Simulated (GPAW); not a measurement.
Write an ASE script for GPAW 26.7.0 that does the following.

- Task: single point
- Functional: TB-mBJ
- Potentials or basis: GPAW PAW data sets for LDA (gpaw-data 1.2.1)
- Cutoff: 600 eV
- Basis: pw
- k mesh: 6 × 6 × 6
- Occupations: fermi-dirac, width 0.05 eV
- Spin: no spin polarisation
- Maxiter: 150

TePb2S:

```xyz
4
Lattice="2.2220 1.2829 7.2599 -2.2220 1.2829 7.2599 0.0000 -2.5657 7.2599" Properties=species:S:1:pos:R:3 pbc="T T T"
Pb    0.0000    0.0000    5.6254
Pb    0.0000    0.0000   16.1542
Te    0.0000    0.0000   10.8898
S     0.0000    0.0000    0.0000
```

The cell comes from a database or a generator and needn't be the stable form of this composition.

One way to write it, as run:

run.py

```python
from ase import Atoms
from ase.dft.bandgap import bandgap
from ase.io import write
from gpaw import GPAW, PW

atoms = Atoms(['Pb', 'Pb', 'Te', 'S'],
              cell=[[2.2219760738, 1.2828584843, 7.2598916063],
                    [-2.2219760738, 1.2828584843, 7.2598916063],
                    [0.0, -2.5657169687, 7.2598916063]],
              scaled_positions=[[0.258288, 0.258288, 0.258288],
                                [0.741712, 0.741712, 0.741712],
                                [0.5, 0.5, 0.5],
                                [0.0, 0.0, 0.0]],
              pbc=True)

calc = GPAW(mode=PW(600),
            xc='TB09',
            kpts={'size': (6, 6, 6), 'gamma': True},
            occupations={'name': 'fermi-dirac', 'width': 0.05},
            nbands=33,
            convergence={'density': 1e-05, 'energy': 1e-05},
            eigensolver='cg',
            maxiter=150,
            txt='gpaw.txt')
atoms.calc = calc
energy = atoms.get_potential_energy()
calc.write('gs.gpw')
write('result.traj', atoms)
print('Fermi level:', round(calc.get_fermi_level(), 4), 'eV')
print(f'Gap: {bandgap(calc)[0]:.4f} eV, direct: {bandgap(calc, direct=True)[0]:.4f} eV')
```

Potentials or basis: GPAW PAW data sets for LDA (gpaw-data 1.2.1), pw.

The run is started by

```console
$ OMP_NUM_THREADS=1 python run.py
```

Results of the run:

The band gap on the k mesh is 1.09 eV, indirect (least direct gap 1.15 eV).

Caveat: a model potential gives levels but no total energy; spin-orbit coupling is left out, which as a rule narrows the gap of such compounds by several tenths of an eV.

Run time: 15 min on 1 thread of Arm Neoverse V1, with other jobs on the host, peak memory 0.59 GiB.
